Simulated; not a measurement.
# HgTe: response to strain

HgTe is deformed so: zz strain of -2 %. What stress and forces result, by LAPW, PAW and all-electron datasets made for the crystal?

Method: DFT LDA, scalar-relativistic.

### Step 1. The structure to begin with

It takes space group Fm-3m (No. 225, cubic). The conventional cell has a = 5.843 Å, b = 5.843 Å, c = 5.843 Å, α = 90.00°, β = 90.00°, γ = 90.00°. Hg (site symmetry m-3m) is surrounded by 6 Te at 2.92 Å. Around Te (site symmetry m-3m) lie 6 Hg at 2.92 Å.

As a file:

```
Hg Te
1.0
     0.00000    2.92150    2.92150
     2.92150    0.00000    2.92150
     2.92150    2.92150    0.00000
Hg Te
1 1
Cartesian
  0.0000 0.0000 0.0000
  2.9215 2.9215 2.9215
```

Atoms are numbered in the order of the input: Hg1, Te2.

### Step 2. After the deformation

Space group Fm-3m before, I4/mmm after.

### Step 3. Full-potential LAPW

Contents of input.yaml:

```yaml
crystal:
  lattice:
    - [0.0, 2.9215, 2.86307]
    - [2.9215, 0.0, 2.86307]
    - [2.9215, 2.9215, 0.0]
  atoms:
    - { symbol: Hg, position: [0.0, 0.0, 0.0] }
    - { symbol: Te, position: [0.5, 0.5, 0.5] }
kpoints:
  mp_grid: { grid: [10, 10, 10] }
  band_path:
    path:
      - [0.0, 0.0, 0.0]
      - [0.0, 0.5, 0.5]
      - [0.25, 0.75, 0.5]
      - [0.0, 0.5, 0.0]
      - [0.0, 0.0, 0.0]
      - [0.5, 0.5, 0.0]
      - [0.3801541025, 0.6198458975, 0.0]
      - [-0.3801541025, 0.3801541025, 0.0]
      - [0.0, 0.0, 0.0]
    npoints: 5
scf:
  occupations: { method: fermi_dirac, width: 0.08 }
hamiltonian:
  xc: lda
  pseudopotentials: { kind: all_electron, lapw: { basis_error: 0.001 } }
output:
  forces: true
  stress: true
  eigenvalues: true
```

Run with:

```sh
> dft run input.yaml --threads 1 --pin off --max-ram 3072MiB --backend cpu --events-out ev --progress --plain --runs-dir out
```

Standard output, shortened:

```text
LAPW: plane waves up to 8.012 Å⁻¹, error target 1.0e-3 eV per atom; small_component_spin mean_spin; Te in spheres of 1.410 Å, 24 of its electrons in bands, Dirac shells []; Hg in spheres of 1.453 Å, 44 of its electrons in bands, Dirac shells []
[...]
Pseudopotentials: kind: all_electron
Pseudopotential: Hg, LAPW, valence charge 44, Koelling and Harmon's equation, gaussian nucleus
Pseudopotential: Te, LAPW, valence charge 24, Koelling and Harmon's equation, gaussian nucleus
Functional definition: SPW92
[...]
Crystal: 2 atoms, lattice volume = 48.874 Å³
Basis set: ecut = 244.59905535430258 eV, 411 PW (Γ), exchange–correlation at level 2
Bands: 41, of which v1, the nominal top of the filled ones, is band 34 counted from 1 (33 counted from 0)
Symmetry: 16 space group operations
Space group: I4/mmm (ITA 139), of the structure as read, at distance tolerance 3.7e-5 Å
k-points: 102 of 1000
[...]
SCF iter   1: F=—  HF=-718271.123395 eV  |F-HF|=—  |Δ(HF+E_count)|=         —  Δρ=1.87e-2  dr2=2.92e-1  ethr=4.29e-4  ⟨swp⟩=2.7  Hψ=25364  notcnv=0
[...]
SCF iter  10: F=-718270.889684 eV  HF=-718270.889684 eV  |F-HF|=1.18e-8  |Δ(HF+E_count)|=   2.40e-8  Δρ=4.49e-6  dr2=1.58e-8  ethr=3.10e-10  ⟨swp⟩=2.1  Hψ=12178  notcnv=0
[...]
NSCF: frozen V_eff on 41 k-points
SCF converged after 10 iterations
Free energy (F): -718270.889684 eV
[...]
E sigma→0 (E₀):  -718270.883276 eV
Entropy (-TS):   -0.012815 eV (-6.408 meV/atom)
Fermi energy:    16.550958 eV
[...]
--- Forces (eV/Å), atoms counted from 1 ---
  atom   1  Hg    -0.00000000     0.00000000     0.00000000
  atom   2  Te     0.00000000     0.00000000     0.00000000
[...]
--- Stress (GPa, compression-positive) ---
        4.788180       0.000000       0.000000
        0.000000       4.788180      -0.000000
        0.000000      -0.000000       7.739905
  P = ⅓ Tr σ = 5.7721 GPa (57.721 kbar)
--- Band table (eV; the first three rows and the last of 102) ---
[...]
```

It took 59 s on 1 thread of Arm Neoverse V1, shared host; peak memory 0.57 GiB.

This run gives: pressure 5.77 GPa; no gap.

### Step 4. PAW with frozen cores

Contents of input.yaml:

```yaml
crystal:
  lattice:
    - [0.0, 2.9215, 2.86307]
    - [2.9215, 0.0, 2.86307]
    - [2.9215, 2.9215, 0.0]
  atoms:
    - { symbol: Hg, position: [0.0, 0.0, 0.0] }
    - { symbol: Te, position: [0.5, 0.5, 0.5] }
kpoints:
  mp_grid: { grid: [10, 10, 10] }
scf:
  occupations: { method: fermi_dirac, width: 0.08 }
hamiltonian:
  xc: lda
  pseudopotentials: { kind: paw }
output:
  forces: true
  stress: true
  eigenvalues: true
  efg: { contact_densities: true }
```

Run with:

```sh
> dft run input.yaml --threads 1 --pin off --max-ram 3072MiB --backend cpu --events-out ev --progress --plain --runs-dir out
```

Standard output, shortened:

```text
Te, Hg: output.efg is read without spin–orbit coupling, which moves field gradients at and beside such atoms by some per cent and up to a factor of two; PAW files take it under magnetization.noncollinear and magnetization.spin_orbit
[...]
Pseudopotentials: kind: paw
Pseudopotential: Hg, paw, valence charge 20, recommended cutoff 420 eV (normal)
Pseudopotential: Te, paw, valence charge 16, recommended cutoff 420 eV (normal)
[... 1 set-up line as earlier in the session ...]
[...]
Crystal: 2 atoms, lattice volume = 48.874 Å³
Basis set: ecut = 420 eV, 941 PW (Γ)
Bands: 22, of which v1, the nominal top of the filled ones, is band 18 counted from 1 (17 counted from 0)
[... 2 set-up lines as earlier in the session ...]
k-points: 102 of 1000
[...]
Free energy (F): -20349.728557 eV
[...]
E sigma→0 (E₀):  -20349.722147 eV
Entropy (-TS):   -0.012819 eV (-6.410 meV/atom)
Fermi energy:    13.638947 eV
[...]
--- Forces (eV/Å), atoms counted from 1 ---
  atom   1  Hg     0.00000000     0.00000000     0.00000000
  atom   2  Te     0.00000000     0.00000000     0.00000000
[...]
--- Stress (GPa, compression-positive) ---
        4.768345       0.000000       0.000000
        0.000000       4.768345       0.000000
        0.000000       0.000000       7.723047
  P = ⅓ Tr σ = 5.7532 GPa (57.532 kbar)
--- PAW observables at the nuclei: V_zz in 10²¹ V/m², potentials from the cell's mean, atoms counted from 1 ---
  atom   1  Hg V_zz =    -2.844108   η = 0.0000   by run symmetry: allowed
            electrostatic potential = -16794.433686 V   contact ρ = 14075499.270549 e/Å³
  atom   2  Te V_zz =    +2.795636   η = 0.0000   by run symmetry: allowed
            electrostatic potential = -8653.339101 V   contact ρ = 1462983.072167 e/Å³
--- Band table (eV; the first three rows and the last of 102) ---
[... band rows left out ...]
[...]
```

Run time: 7.8 s. Hardware: 1 thread of Arm Neoverse V1, shared host; peak memory 0.43 GiB.

This run gives: pressure 5.75 GPa; no gap; Vzz Hg1 -2.84 (η = 0.00), Te2 2.80 (η = 0.00) (10²¹ V/m²).

### Step 5. Datasets made for this crystal

input.yaml, as its differences from that of step 4:

```diff
@@ -14,3 +14,3 @@
   xc: lda
-  pseudopotentials: { kind: paw }
+  pseudopotentials: { kind: all_electron, datasets: crystal }
 output:
```

Run with:

```sh
> dft run input.yaml --threads 1 --pin off --max-ram 3072MiB --backend cpu --events-out ev --progress --plain --runs-dir out
```

Standard output, shortened:

```text
[...]
Te, Hg: output.efg is read without spin–orbit coupling, which moves field gradients at and beside such atoms by some per cent and up to a factor of two; PAW files take it under magnetization.noncollinear and magnetization.spin_orbit
[...]
[... 1 set-up line as earlier in the session ...]
Pseudopotential: Hg, paw, valence charge 20, recommended cutoff 260 eV (normal), Koelling and Harmon's equation, gaussian nucleus
Pseudopotential: Te, paw, valence charge 16, recommended cutoff 260 eV (normal), Koelling and Harmon's equation, gaussian nucleus
[... 1 set-up line as earlier in the session ...]
[...]
Crystal: 2 atoms, lattice volume = 48.874 Å³
Basis set: ecut = 260 eV, 459 PW (Γ)
Bands: 13, of which v1, the nominal top of the filled ones, is band 9 counted from 1 (8 counted from 0)
[... 2 set-up lines as earlier in the session ...]
[...]
  atom   1  Hg     0.00000000     0.00000000     0.00000000
  atom   2  Te     0.00000000     0.00000000     0.00000000
[...]
--- Stress (GPa, compression-positive) ---
        4.787119       0.000000       0.000000
        0.000000       4.787119      -0.000000
        0.000000      -0.000000       7.739154
  P = ⅓ Tr σ = 5.7711 GPa (57.711 kbar)
  It holds what live shells' own plane waves past their cutoff add
--- PAW observables at the nuclei: V_zz in 10²¹ V/m², potentials from the cell's mean, atoms counted from 1 ---
  atom   1  Hg V_zz =    -2.808957   η = 0.0000   by run symmetry: allowed
            electrostatic potential = -16787.639413 V   contact ρ = 14066262.540898 e/Å³
  atom   2  Te V_zz =    +2.756328   η = 0.0000   by run symmetry: allowed
            electrostatic potential = -8649.129134 V   contact ρ = 1462788.006999 e/Å³
--- Band table (eV; the first three rows and the last of 102) ---
  k-point 0: bands = ["3.2866", "9.2240", "9.2588", "9.2839", "9.2839", "9.3424", "15.4819", "15.6393", "15.6393", "16.1368", "24.1908"]
[...]
```

Wall time 14 s (1 thread of Arm Neoverse V1, shared host); peak memory 0.56 GiB.

In short: pressure 5.77 GPa; no gap; Vzz Hg1 -2.81 (η = 0.00), Te2 2.76 (η = 0.00) (10²¹ V/m²).

### Step 6. Side by side

Stress (GPa, compression positive):

```tsv
method	xx	yy	zz	yz	xz	xy
LAPW	4.79	4.79	7.74	0.00	0.00	0.00
PAW	4.77	4.77	7.72	0.00	0.00	0.00
crystal datasets	4.79	4.79	7.74	0.00	0.00	0.00
```

| method | pressure (GPa) | Vzz Hg1 (10²¹ V/m²) | Vzz Te2 (10²¹ V/m²) | SCF cycles, all passes |
| --- | --- | --- | --- | --- |
| LAPW | 5.77 | – | – | 10 |
| PAW | 5.75 | -2.84 | 2.80 | 6 |
| crystal datasets | 5.77 | -2.81 | 2.76 | 9 |

### Step 7. Outcome

```
                                 quantity                                           value
                                 pressure  LAPW 5.77, PAW 5.75, crystal datasets 5.77 GPa
largest shear or deviatoric stress (LAPW)                                        1.97 GPa
```

**Reading.** The largest part of the stress beyond the pressure is 1.97 GPa in size, in the zz component; the atoms are carried along and not relaxed. No run of the undeformed cell stands beside it, so the pressure holds what the given cell had before the change. PAW: stress within 0.02 GPa of LAPW. Crystal datasets: stress within 0.01 GPa of LAPW. Spin-orbit coupling is left out, though the cell holds Hg; in elements this heavy it can shift bands and gaps by tenths of an eV.
